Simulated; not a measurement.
# C2H4GeN radical: single points with varied inputs

Aim: run C2H4GeN radical under a spread of inputs, and see what each costs and gives.

Computed with an electronic-structure code, Gaussian basis. Level: the settings change from run to run.

## 1. The molecule

An earlier PBE0-D4 in a triple-zeta def2 set relaxation fixed the geometry.

8 atoms, charge 0, spin multiplicity 2.

Atoms are counted from 1 here; the program's logs count them from 0.

Bond lengths: C1–Ge2 1.950 Å, C1–H5 1.089 Å, C1–H6 1.089 Å, C1–H7 1.092 Å, Ge2–C3 1.923 Å, Ge2–H8 1.540 Å, C3–N4 1.154 Å. Angles: Ge2–C1–H5 109.8°, Ge2–C1–H6 109.9°, Ge2–C1–H7 109.0°, H5–C1–H6 109.5°, H5–C1–H7 109.4°, H6–C1–H7 109.2°, C1–Ge2–C3 108.4°, C1–Ge2–H8 114.9°, C3–Ge2–H8 106.7°, Ge2–C3–N4 175.6°.

As a file:

```xyz
8

C    -0.7123    0.9248   -0.3775
Ge   -0.1068   -0.4525    0.8631
C     1.6457   -1.0294    0.3225
N     2.7306   -1.3261    0.0625
H    -1.7033    1.2726   -0.0882
H    -0.0167    1.7629   -0.3687
H    -0.7548    0.5035   -1.3840
H    -0.9902   -1.7131    0.9147
```

## 2. PBE0-DH/def2-SVP

Options: charge +1, multiplicity 1, atoms shaken by 0.15 Å, density fitting with def2-universal-jkfit.

The input, in.yaml:

```yaml
crystal:
  periodic: [false, false, false]
  atoms:
    - {symbol: C, position_ang: [-0.730730, 0.988854, -0.116527]}
    - {symbol: Ge, position_ang: [-0.200169, -0.394980, 0.658573]}
    - {symbol: C, position_ang: [1.684668, -0.955720, 0.479048]}
    - {symbol: N, position_ang: [2.523903, -1.472773, -0.071612]}
    - {symbol: H, position_ang: [-1.690596, 1.139154, -0.420381]}
    - {symbol: H, position_ang: [-0.020394, 1.747227, -0.620153]}
    - {symbol: H, position_ang: [-0.746543, 0.517603, -1.192968]}
    - {symbol: H, position_ang: [-1.043503, -1.885889, 0.884401]}
basis:
  gaussian: {orbitals: def2-SVP, fitting: {mean_field: def2-universal-jkfit}}
total_charge: 1
hamiltonian: {xc: {name: PBE0-DH}}
```

Launch:

```console
dft run in.yaml --threads 4 --pin off --events-out ev --progress --plain --max-ram 10444MiB
```

Output:

```text
Functional definition: PBE0-DH
  name "PBE0-DH"
  cite "Brémond & Adamo, J. Chem. Phys. 135, 024106 (2011) doi:10.1063/1.3604569"
  cite "Perdew, Burke & Ernzerhof, Phys. Rev. Lett. 77, 3865 (1996) doi:10.1103/PhysRevLett.77.3865"
  parameter a = 1/2
  parameter c = 1/8
  exchange = (1 - a)*pbe_x + a*exact_x
  correlation = (1 - c)*pbe_c + c*(mp2_os + mp2_ss)
565 factors; integrals over basis functions are off by at most 4.3e-1 eV
mean field evaluation 1: about -60098.5709 eV, gradient 6.2e1 eV
mean field evaluation 2: about -60098.5686 eV, gradient 6.2e1 eV
mean field evaluation 4: about -60106.7057 eV, gradient 2.4e1 eV
mean field evaluation 8: about -60108.1173 eV, gradient 1.2e-1 eV
mean field evaluation 16: about -60108.1176 eV, gradient 4.1e-5 eV
mean field -60108.11759153 eV, -2208.9325787434 hartree, gradient 5.1e-6 eV, S^2 0.000000; 0 other end points of the search recorded, 0 dependent functions left out
12 core orbitals not correlated: weight in the atoms' cores, before any rotation towards them, 1.000 or more for the frozen orbitals, at most 0.000 for the correlated occupied ones
reference -60108.11760599 eV, -2208.9325792747 hartree; 15, 15 occupied and 67, 67 virtual orbitals, 565 factors
second order -21.65211285 eV of doubles, -0.00000000 eV of singles
Total energy: -60110.82412010 eV, -2209.0320418335 hartree
```

It took 0.85 s on 4 threads of AMD EPYC 7B13, shared host.

## 3. CAM-B3LYP/x2c-TZVPPall

This run has restricted open-shell orbitals, a grid of angular degree 11, a point charge of 1.00 e beside it, relativity set to none.

The input, in.yaml:

```yaml
crystal:
  periodic: [false, false, false]
  atoms:
    - {symbol: C, position_ang: [-0.712256, 0.924824, -0.377485]}
    - {symbol: Ge, position_ang: [-0.106764, -0.452545, 0.863111]}
    - {symbol: C, position_ang: [1.645742, -1.029368, 0.322460]}
    - {symbol: N, position_ang: [2.730593, -1.326082, 0.062452]}
    - {symbol: H, position_ang: [-1.703333, 1.272620, -0.088174]}
    - {symbol: H, position_ang: [-0.016702, 1.762857, -0.368748]}
    - {symbol: H, position_ang: [-0.754771, 0.503518, -1.384014]}
    - {symbol: H, position_ang: [-0.990210, -1.713125, 0.914699]}
basis:
  gaussian: {orbitals: x2c-TZVPPall, final_grid: {core_spheres: 5, valence_spheres: 4, degree: 11}, point_charges: [{charge: 1.00, position_ang: [5.268, -0.302, -0.936]}]}
magnetization: {spin_polarized: false, initial_magnetization: 1}
hamiltonian: {xc: {name: CAM-B3LYP}, pseudopotentials: {relativity: none}}
output: {forces: true}
```

Launched as before.

Output (excerpt; [...] marks lines left out):

```text
Functional definition: CAM-B3LYP
  name "CAM-B3LYP"
  cite "Yanai, Tew & Handy, Chem. Phys. Lett. 393, 51 (2004) doi:10.1016/j.cplett.2004.06.011"
  cite "Iikura, Tsuneda, Yanai & Hirao, J. Chem. Phys. 115, 3540 (2001) doi:10.1063/1.1383587"
  cite "Becke, Phys. Rev. A 38, 3098 (1988) doi:10.1103/PhysRevA.38.3098"
  cite "Lee, Yang & Parr, Phys. Rev. B 37, 785 (1988) doi:10.1103/PhysRevB.37.785"
  cite "Vosko, Wilk & Nusair, Can. J. Phys. 58, 1200 (1980) doi:10.1139/p80-159"
[...]
  # Exact exchange under (alpha + beta erf(omega r))/r, Becke's under what is left of 1/r.
[...]
1168 factors; their error is unknown
282 factors; integrals over basis functions are off by at most 1.1e-5 eV
[...]
mean field -59891.95611699 eV, -2200.9887910734 hartree, gradient 3.0e-5 eV, S^2 0.750000; 0 other end points of the search recorded, 0 dependent functions left out
[...]
reference -59891.95618271 eV, -2200.9887934884 hartree; 28, 27 occupied and 169, 170 virtual orbitals, 1168 factors
WARN: the results are in doubt because the basis set is contracted for relativity, which is off
Total energy: -59891.95618271 eV, -2200.9887934884 hartree
Atom 0 at    -0.712256     0.924824    -0.377485 Å, force     0.193071    -0.149902     0.117005 eV/Å
Atom 1 at    -0.106764    -0.452545     0.863111 Å, force    -0.450236    -0.203079    -0.325879 eV/Å
Atom 2 at     1.645742    -1.029368     0.322460 Å, force     0.726656    -0.206559    -0.172642 eV/Å
Atom 3 at     2.730593    -1.326082     0.062452 Å, force    -0.162261     0.693878    -0.107127 eV/Å
Atom 4 at    -1.703333     1.272620    -0.088174 Å, force     0.141690    -0.065666     0.015825 eV/Å
Atom 5 at    -0.016702     1.762857    -0.368748 Å, force    -0.114524    -0.082146     0.048251 eV/Å
Atom 6 at    -0.754771     0.503518    -1.384014 Å, force    -0.011207     0.019254     0.089791 eV/Å
Atom 7 at    -0.990210    -1.713125     0.914699 Å, force     0.293989     0.358958     0.062053 eV/Å
Dipole moment:    -1.332796     0.420849     0.186923 e Å
In doubt: the basis set is contracted for relativity, which is off
```

Wall time 2.9 s (4 threads of AMD EPYC 7B13, shared host); peak memory 0.62 GiB.

Largest force 0.775 eV/Å, dipole 6.77 D. The log holds a warning on this run.

## 4. r2SCANh/cc-pVTZ-DK

Set apart from the defaults: a point charge of 0.50 e beside it, D3(BJ) with three-body dispersion, high accuracy, the search for lower states set to off.

Changes to in.yaml since step 3:

```diff
@@ -12,5 +12,7 @@
 basis:
-  gaussian: {orbitals: x2c-TZVPPall, final_grid: {core_spheres: 5, valence_spheres: 4, degree: 11}, point_charges: [{charge: 1.00, position_ang: [5.268, -0.302, -0.936]}]}
-magnetization: {spin_polarized: false, initial_magnetization: 1}
-hamiltonian: {xc: {name: CAM-B3LYP}, pseudopotentials: {relativity: none}}
+  gaussian: {orbitals: cc-pVTZ-DK, point_charges: [{charge: 0.50, position_ang: [5.830, -0.131, -0.968]}]}
+magnetization: {spin_polarized: true, initial_magnetization: 1}
+hamiltonian: {xc: {name: r2SCANh}, dispersion: d3bjatm}
+accuracy: high
+scf: {lower_state_search: off}
 output: {forces: true}
```

Launched as before.

Output (excerpt; [...] marks lines left out):

```text
Functional definition: r2SCANh
  name "r2SCANh"
  cite "Bursch, Neugebauer, Ehlert & Grimme, J. Chem. Phys. 156, 134105 (2022) doi:10.1063/5.0086040"
  cite "Furness, Kaplan, Ning, Perdew & Sun, J. Phys. Chem. Lett. 11, 8208 (2020) doi:10.1021/acs.jpclett.0c02405"
  cite "Furness, Kaplan, Ning, Perdew & Sun, J. Phys. Chem. Lett. 11, 9248 (2020) doi:10.1021/acs.jpclett.0c03077"
  parent r2scan
[...]
3177 factors; integrals over basis functions are off by at most 5.3e-9 eV
[...]
mean field -60739.51879150 eV, -2232.1361448631 hartree, gradient 6.6e-8 eV, S^2 0.754828; 0 other end points of the search recorded, 0 dependent functions left out
[...]
reference -60739.51879412 eV, -2232.1361449593 hartree; 28, 27 occupied and 161, 162 virtual orbitals, 3177 factors
Total energy: -60739.56433817 eV, -2232.1378186723 hartree
Relativity: scalar
Atom 0 at    -0.712256     0.924824    -0.377485 Å, force     0.054535     0.017318    -0.023978 eV/Å
Atom 1 at    -0.106764    -0.452545     0.863111 Å, force    -0.278001    -0.085539    -0.021333 eV/Å
Atom 2 at     1.645742    -1.029368     0.322460 Å, force    -0.106268    -0.017546    -0.029968 eV/Å
Atom 3 at     2.730593    -1.326082     0.062452 Å, force     0.260985     0.106237    -0.067358 eV/Å
Atom 4 at    -1.703333     1.272620    -0.088174 Å, force     0.100339    -0.054119    -0.002236 eV/Å
Atom 5 at    -0.016702     1.762857    -0.368748 Å, force    -0.067451    -0.065847     0.006458 eV/Å
Atom 6 at    -0.754771     0.503518    -1.384014 Å, force    -0.001558     0.013302     0.095160 eV/Å
Atom 7 at    -0.990210    -1.713125     0.914699 Å, force     0.175364     0.172805    -0.009303 eV/Å
Dipole moment:    -1.013326     0.399253     0.092934 e Å
Checks for a lower state left out: stability, starts, cluster_reference, orbital_swaps, neighbouring_geometries, increment
```

It took 15 s on 4 threads of AMD EPYC 7B13, shared host; peak memory 1 GiB.

Largest force 0.292 eV/Å, dipole 5.25 D, ⟨S²⟩ 0.755.

## 5. SPW92/aug-cc-pVDZ

Set apart from the defaults: coordinates scaled by 0.96, high accuracy.

The input, in.yaml:

```yaml
crystal:
  periodic: [false, false, false]
  atoms:
    - {symbol: C, position_ang: [-0.683766, 0.887831, -0.362386]}
    - {symbol: Ge, position_ang: [-0.102493, -0.434443, 0.828586]}
    - {symbol: C, position_ang: [1.579912, -0.988193, 0.309561]}
    - {symbol: N, position_ang: [2.621369, -1.273038, 0.059954]}
    - {symbol: H, position_ang: [-1.635200, 1.221716, -0.084647]}
    - {symbol: H, position_ang: [-0.016034, 1.692343, -0.353999]}
    - {symbol: H, position_ang: [-0.724580, 0.483377, -1.328654]}
    - {symbol: H, position_ang: [-0.950602, -1.644600, 0.878111]}
basis:
  gaussian: {orbitals: aug-cc-pVDZ}
magnetization: {spin_polarized: true, initial_magnetization: 1}
hamiltonian: {xc: {name: SPW92}}
accuracy: high
```

The command is unchanged.

Output:

```text
Functional definition: SPW92
  name "SPW92"
  cite "Dirac, Proc. Camb. Phil. Soc. 26, 376 (1930) doi:10.1017/S0305004100016108"
  cite "Slater, Phys. Rev. 81, 385 (1951) doi:10.1103/PhysRev.81.385"
  cite "Perdew & Wang, Phys. Rev. B 45, 13244 (1992) doi:10.1103/PhysRevB.45.13244"
  exchange = slater_x
  correlation = pw_c
2747 factors; integrals over basis functions are off by at most 4.5e-9 eV
mean field evaluation 1: about -60008.4102 eV, gradient 6.0e1 eV
mean field evaluation 2: about -59925.9647 eV, gradient 1.2e2 eV
mean field evaluation 4: about -60025.4682 eV, gradient 1.4e1 eV
mean field evaluation 8: about -60026.2540 eV, gradient 1.3e-1 eV
mean field evaluation 16: about -60026.2482 eV, gradient 6.6e-5 eV
mean field -60026.24821116 eV, -2205.9239345078 hartree, gradient 1.2e-8 eV, S^2 0.750995; 0 other end points of the search recorded, 0 dependent functions left out
reference -60026.24822086 eV, -2205.9239348642 hartree; 28, 27 occupied and 113, 114 virtual orbitals, 2747 factors
Total energy: -60026.24822086 eV, -2205.9239348642 hartree
```

Wall time 3.4 s (4 threads of AMD EPYC 7B13, shared host); peak memory 0.56 GiB.

⟨S²⟩ 0.751.

(Continued in part 2 of 2.)
